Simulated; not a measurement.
**Ge: a listed cell, distorted in several ways**

Aim: see how energy, forces, stress and gap of Ge answer to moves of single atoms, random distortions, further strains and shifts, swapped elements, distortions that keep the symmetry, other functionals. Nothing is relaxed unless a step says so.

Method: DFT PBEsol, scalar-relativistic, plane waves, PAW.

1 further run of the same task is left out (set aside as unsound or not needed).

**1. Starting point**

Symmetry: Fd-3m, No. 227, cubic system. Conventional cell: a = 5.658 Å, b = 5.658 Å, c = 5.658 Å, α = 90.00°, β = 90.00°, γ = 90.00°. Ge (site symmetry -43m) is surrounded by 4 Ge at 2.45 Å.

Structure file:

```
CELL_PARAMETERS angstrom
0.00000 2.82877 2.82877
2.82877 0.00000 2.82877
2.82877 2.82877 0.00000
ATOMIC_POSITIONS crystal
Ge 0.50000 0.50000 0.50000
Ge 0.75000 0.75000 0.75000
```

The structure comes from the Crystallography Open Database.

**2. Substitution of an element, cell strained: Ge → Sn, first probe**

The change: Sn takes all sites of Ge, and lengths are scaled by 1.095 as a first guess of the size; strain xx, yy, zz, yz, xz, xy = -3.5, -3.5, -3.5, +0.0, +0.0, +0.0 %.

File input.yaml:

```yaml
crystal:
  lattice:
    - [0.0, 2.9892144399, 2.9892144399]
    - [2.9892144399, 0.0, 2.9892144399]
    - [2.9892144399, 2.9892144399, 0.0]
  atoms:
    - { symbol: Sn, position: [0.5, 0.5, 0.5] }
    - { symbol: Sn, position: [0.75, 0.75, 0.75] }
basis:
  ecutwfc: 420
kpoints:
  mp_grid: { grid: [6, 6, 6] }
hamiltonian:
  xc: pbesol
scf:
  occupations: { method: gaussian, width: 0.1 }
output:
  forces: true
  stress: true
  eigenvalues: true
```

Command:

```
$ dft run input.yaml --threads 1 --pin off --max-ram 1331MiB --backend cpu --events-out ev --progress --plain --runs-dir out
```

The program printed, cut to the lines that bear on the results:

```text
[...]
SCF converged after 6 iterations
Free energy (F): -11898.616829 eV
[...]
E sigma→0 (E₀):  -11898.616311 eV
Entropy (-TS):   -0.001037 eV (-0.518 meV/atom)
Fermi energy:    11.454425 eV
[...]
--- Forces (eV/Å), atoms counted from 1 ---
  atom   1  Sn     0.00000000     0.00000000    -0.00000000
  atom   2  Sn     0.00000000     0.00000000     0.00000000
[...]
--- Stress (GPa, compression-positive) ---
       21.457487      -0.000000      -0.000000
       -0.000000      21.457487       0.000000
       -0.000000      -0.000000      21.457487
  P = ⅓ Tr σ = 21.4575 GPa (214.575 kbar)
--- Band table (eV; the first three rows and the last of 16) ---
  k-point 0: bands = ["-11.0939", "-11.0939", "-11.0939", "-10.9912", "-10.9912", "-10.4086", "-10.4086", "-10.4086", "-10.3495", "-10.3495", "-1.2849", "11.3813", "11.3813", "11.3813", "12.4055", "13.3947", "13.3947", "13.3947"]
[...]
```

Run time: 1 s. Hardware: 1 thread of an x86-64 CPU, shared host; peak memory 0.32 GiB.

**3. Substitution of an element, cell strained: Ge → Sn**

Edit input.yaml of step 2 so:

```diff
@@ -11,3 +11,3 @@
 kpoints:
-  mp_grid: { grid: [6, 6, 6] }
+  mp_grid: { grid: [10, 10, 10] }
 hamiltonian:
@@ -15,3 +15,3 @@
 scf:
-  occupations: { method: gaussian, width: 0.1 }
+  occupations: { method: gaussian, width: 0.01 }
 output:
@@ -20 +20,2 @@
   eigenvalues: true
+  populations: true
```

Command:

```
$ dft run input.yaml --threads 1 --pin off --max-ram 1331MiB --backend cpu --events-out ev --progress --plain --runs-dir out
```

The program printed, cut to the lines that bear on the results:

```text
Warning: RAYON_NUM_THREADS=1 ignored (pool sized by the plan → 1); use --threads N
[...]
Pseudopotentials: kind: paw
Pseudopotential: Sn, paw, valence charge 14, recommended cutoff 420 eV (normal), Sn.paw
Functional definition: PBEsol
[...]
Crystal: 2 atoms, lattice volume = 53.420 Å³
Basis set: ecut = 420 eV, 1037 PW (Γ), exchange–correlation on 60×60×60 points (8 copies of the dense FFT grid, shifted against one another)
Bands: 18, of which v1, the nominal top of the filled ones, is band 14 counted from 1 (13 counted from 0)
Symmetry: 48 space group operations
Space group: Fd-3m (ITA 227), of the structure as read, at distance tolerance 3.8e-5 Å
k-points: 47 of 1000
[...]
SCF iter   1: F=—  HF=-11898.654686 eV  |F-HF|=—  |Δ(HF+E_count)|=         —  Δρ=3.15e-3  dr2=2.58e-3  ethr=1.77e-3  ⟨swp⟩=6.1  Hψ=4598  notcnv=0
[...]
SCF iter   6: F=-11898.653126 eV  HF=-11898.653126 eV  |F-HF|=7.28e-12  |Δ(HF+E_count)|=  6.15e-10  Δρ=1.15e-7  dr2=6.18e-12  ethr=1.00e-12  ⟨swp⟩=1.1  Hψ=2579  notcnv=0
[...]
SCF converged after 6 iterations
Free energy (F): -11898.653126 eV
[...]
E sigma→0 (E₀):  -11898.653126 eV
Fermi energy:    11.423360 eV
[...]
--- Forces (eV/Å), atoms counted from 1 ---
  atom   1  Sn     0.00000000    -0.00000000     0.00000000
  atom   2  Sn     0.00000000    -0.00000000    -0.00000000
[...]
--- Stress (GPa, compression-positive) ---
       21.489503       0.000000      -0.000000
        0.000000      21.489503      -0.000000
       -0.000000       0.000000      21.489503
  P = ⅓ Tr σ = 21.4895 GPa (214.895 kbar)
--- Band table (eV; the first three rows and the last of 47) ---
  k-point 0: bands = ["-11.1001", "-11.1001", "-11.1001", "-10.9971", "-10.9971", "-10.4146", "-10.4146", "-10.4146", "-10.3554", "-10.3554", "-1.2895", "11.3761", "11.3761", "11.3761", "12.4005", "13.3923", "13.3923", "13.3923"]
[...]
--- Löwdin populations: 2 sites ---
  site symbol       q [e]
     0     Sn     13.9679
     1     Sn     13.9679
  spilling = 0.002291 (of n_electrons = 28.000000)
```

It took 2.6 s on 1 thread of an x86-64 CPU, shared host; peak memory 0.38 GiB.

Site by site:

| atom | Löwdin electrons |
| --- | --- |
| Sn1 | 13.97 |
| Sn2 | 13.97 |

**4. One atom moved**

What differs from the listed cell: atom 2 (Ge) moved by 0.23 Å.

File input.yaml:

```yaml
crystal:
  lattice:
    - [0.0, 2.82877, 2.82877]
    - [2.82877, 0.0, 2.82877]
    - [2.82877, 2.82877, 0.0]
  atoms:
    - { symbol: Ge, position: [0.5, 0.5, 0.5] }
    - { symbol: Ge, position: [0.7897699353, 0.7102300647, 0.7897699353] }
basis:
  ecutwfc: 420
kpoints:
  mp_grid: { grid: [12, 12, 12] }
hamiltonian:
  xc: pbesol
scf:
  occupations: { method: gaussian, width: 0.1 }
output:
  forces: true
  stress: true
  eigenvalues: true
```

Command:

```
$ dft run input.yaml --threads 1 --pin off --max-ram 1331MiB --backend cpu --events-out ev --progress --plain --runs-dir out
```

The program printed, cut to the lines that bear on the results:

```text
Warning: RAYON_NUM_THREADS=1 ignored (pool sized by the plan → 1); use --threads N
[...]
[... 1 set-up line as earlier in the session ...]
Pseudopotential: Ge, paw, valence charge 14, recommended cutoff 420 eV (normal), Ge.paw
[... 1 set-up line as earlier in the session ...]
[...]
Crystal: 2 atoms, lattice volume = 45.271 Å³
Basis set: ecut = 420 eV, 893 PW (Γ), exchange–correlation on 54×54×54 points (8 copies of the dense FFT grid, shifted against one another)
Bands: 18, of which v1, the nominal top of the filled ones, is band 14 counted from 1 (13 counted from 0)
Symmetry: 8 space group operations
Space group: Imma (ITA 74), of the structure as read, at distance tolerance 3.6e-5 Å
k-points: 280 of 1728
[...]
SCF iter   1: F=—  HF=-8506.722282 eV  |F-HF|=—  |Δ(HF+E_count)|=         —  Δρ=2.53e-3  dr2=3.00e-3  ethr=1.77e-3  ⟨swp⟩=5.8  Hψ=23869  notcnv=0
[...]
SCF iter   7: F=-8506.720862 eV  HF=-8506.720862 eV  |F-HF|=4.90e-8  |Δ(HF+E_count)|=   3.08e-7  Δρ=1.12e-5  dr2=2.36e-8  ethr=3.57e-10  ⟨swp⟩=5.0  Hψ=22654  notcnv=0
[...]
SCF converged after 7 iterations
Free energy (F): -8506.720862 eV
[...]
E sigma→0 (E₀):  -8506.720434 eV
Entropy (-TS):   -0.000855 eV (-0.427 meV/atom)
Fermi energy:    8.630044 eV
[...]
--- Forces (eV/Å), atoms counted from 1 ---
  atom   1  Ge     0.00000000     2.34074356     0.00000000
  atom   2  Ge     0.00000000    -2.34074356     0.00000000
[...]
--- Stress (GPa, compression-positive) ---
        3.086506      -0.000000      -7.408327
        0.000000       0.606759       0.000000
       -7.408327       0.000000       3.086506
  P = ⅓ Tr σ = 2.2599 GPa (22.599 kbar)
--- Band table (eV; the first three rows and the last of 280) ---
  k-point 0: bands = ["-16.4752", "-16.4679", "-16.4124", "-16.3914", "-16.3805", "-16.2123", "-16.1790", "-16.1713", "-16.1643", "-16.1568", "-4.4137", "7.3965", "8.4109", "8.5727", "9.4784", "10.1866", "10.8182", "11.7691"]
[...]
```

It took 11 s on 1 thread of an x86-64 CPU, shared host; peak memory 0.51 GiB.

Sizes of the forces (eV/Å): Ge1 2.34, Ge2 2.34.

**5. A distortion that keeps the symmetry**

Against the listed cell: strain xx, yy, zz, yz, xz, xy = -3.2, -3.2, -3.2, +0.0, +0.0, +0.0 %.

File input.yaml:

```yaml
crystal:
  lattice:
    - [0.0, 2.7391828541, 2.7391828541]
    - [2.7391828541, 0.0, 2.7391828541]
    - [2.7391828541, 2.7391828541, 0.0]
  atoms:
    - { symbol: Ge, position: [0.5, 0.5, 0.5] }
    - { symbol: Ge, position: [0.75, 0.75, 0.75] }
basis:
  ecutwfc: 420
kpoints:
  mp_grid: { grid: [14, 14, 14] }
hamiltonian:
  xc: pbesol
scf:
  occupations: { method: gaussian, width: 0.1 }
output:
  forces: true
  stress: true
  eigenvalues: true
```

Command:

```
$ dft run input.yaml --threads 1 --pin off --max-ram 1331MiB --backend cpu --events-out ev --progress --plain --runs-dir out
```

The program printed, cut to the lines that bear on the results:

```text
Warning: RAYON_NUM_THREADS=1 ignored (pool sized by the plan → 1); use --threads N
[...]
[... 3 set-up lines as earlier in the session ...]
[...]
Crystal: 2 atoms, lattice volume = 41.105 Å³
Basis set: ecut = 420 eV, 821 PW (Γ), exchange–correlation on 54×54×54 points (8 copies of the dense FFT grid, shifted against one another)
Bands: 18, of which v1, the nominal top of the filled ones, is band 14 counted from 1 (13 counted from 0)
[... 1 set-up line as earlier in the session ...]
Space group: Fd-3m (ITA 227), of the structure as read, at distance tolerance 3.5e-5 Å
k-points: 104 of 2744
[...]
SCF iter   1: F=—  HF=-8506.875553 eV  |F-HF|=—  |Δ(HF+E_count)|=         —  Δρ=1.98e-3  dr2=1.19e-3  ethr=1.77e-3  ⟨swp⟩=5.8  Hψ=8882  notcnv=0
[...]
SCF iter   6: F=-8506.874387 eV  HF=-8506.874387 eV  |F-HF|=1.13e-8  |Δ(HF+E_count)|=   1.94e-7  Δρ=6.34e-6  dr2=8.53e-9  ethr=3.57e-10  ⟨swp⟩=5.0  Hψ=8294  notcnv=0
[...]
SCF converged after 6 iterations
Free energy (F): -8506.874387 eV
[...]
E sigma→0 (E₀):  -8506.874381 eV
Entropy (-TS):   -0.000011 eV (-0.006 meV/atom)
Fermi energy:    9.948536 eV
[...]
--- Forces (eV/Å), atoms counted from 1 ---
  atom   1  Ge     0.00000000    -0.00000000    -0.00000000
  atom   2  Ge     0.00000000    -0.00000000    -0.00000000
[...]
--- Stress (GPa, compression-positive) ---
        9.226146       0.000000      -0.000000
       -0.000000       9.226146      -0.000000
       -0.000000       0.000000       9.226146
  P = ⅓ Tr σ = 9.2261 GPa (92.261 kbar)
--- Band table (eV; the first three rows and the last of 104) ---
  k-point 0: bands = ["-15.1888", "-15.1888", "-15.1888", "-15.1443", "-15.1443", "-14.8741", "-14.8741", "-14.8741", "-14.8502", "-14.8502", "-3.7861", "9.7907", "9.7907", "9.7907", "10.6808", "12.3485", "12.3485", "12.3485"]
[...]
```

It took 3.7 s on 1 thread of an x86-64 CPU, shared host; peak memory 0.4 GiB.

**6. A change within a subgroup**

What differs from the listed cell: strain xx, yy, zz, yz, xz, xy = +2.2, +2.2, +3.7, +0.3, +0.3, -0.4 %; atoms moved by 0.25 Å root mean square, at most 0.25 Å.

File input.yaml:

```yaml
crystal:
  lattice:
    - [-0.0010183572, 2.9005076072, 2.9429391572]
    - [2.9005076072, -0.0010183572, 2.9429391572]
    - [2.881385122, 2.881385122, 0.018104128]
  atoms:
    - { symbol: Ge, position: [0.536000646, 0.536000646, 0.5002375945] }
    - { symbol: Ge, position: [0.713999354, 0.713999354, 0.7497624055] }
basis:
  ecutwfc: 420
kpoints:
  mp_grid: { grid: [12, 12, 12] }
hamiltonian:
  xc: pbesol
scf:
  occupations: { method: gaussian, width: 0.1 }
output:
  forces: true
  stress: true
  eigenvalues: true
```

Command:

```
$ dft run input.yaml --threads 1 --pin off --max-ram 1331MiB --backend cpu --events-out ev --progress --plain --runs-dir out
```

The program printed, cut to the lines that bear on the results:

```text
Warning: RAYON_NUM_THREADS=1 ignored (pool sized by the plan → 1); use --threads N
[...]
[... 3 set-up lines as earlier in the session ...]
[...]
Crystal: 2 atoms, lattice volume = 49.056 Å³
Basis set: ecut = 420 eV, 941 PW (Γ), exchange–correlation on 60×60×60 points (8 copies of the dense FFT grid, shifted against one another)
Bands: 18, of which v1, the nominal top of the filled ones, is band 14 counted from 1 (13 counted from 0)
Symmetry: 4 space group operations
Space group: C2/m (ITA 12), of the structure as read, at distance tolerance 3.7e-5 Å
k-points: 476 of 1728
[...]
SCF iter   1: F=—  HF=-8505.301933 eV  |F-HF|=—  |Δ(HF+E_count)|=         —  Δρ=3.02e-3  dr2=3.69e-3  ethr=1.77e-3  ⟨swp⟩=5.9  Hψ=39291  notcnv=0
[...]
SCF iter   7: F=-8505.301805 eV  HF=-8505.301805 eV  |F-HF|=2.41e-9  |Δ(HF+E_count)|=   1.31e-7  Δρ=2.51e-6  dr2=3.02e-9  ethr=3.57e-10  ⟨swp⟩=4.9  Hψ=31784  notcnv=0
[...]
SCF converged after 7 iterations
Free energy (F): -8505.301805 eV
[...]
E sigma→0 (E₀):  -8505.300613 eV
Entropy (-TS):   -0.002383 eV (-1.191 meV/atom)
Fermi energy:    7.377619 eV
[...]
--- Forces (eV/Å), atoms counted from 1 ---
  atom   1  Ge    -4.40537643    -4.40537643    -4.72575211
  atom   2  Ge     4.40537643     4.40537643     4.72575211
[...]
--- Stress (GPa, compression-positive) ---
        8.326945      15.380169      11.733202
       15.380169       8.326945      11.733202
       11.733202      11.733202       2.961505
  P = ⅓ Tr σ = 6.5385 GPa (65.385 kbar)
--- Band table (eV; the first three rows and the last of 476) ---
  k-point 0: bands = ["-18.0452", "-17.7215", "-17.6902", "-17.5507", "-17.5375", "-17.4440", "-17.4381", "-17.3831", "-17.3318", "-17.2195", "-5.1814", "5.2703", "6.6375", "8.2336", "8.3242", "8.8214", "9.3120", "11.9541"]
[...]
```

It took 24 s on 1 thread of an x86-64 CPU, shared host; peak memory 0.65 GiB.

Sizes of the forces (eV/Å): Ge1 7.82, Ge2 7.82.

[end of part 1 of 2]
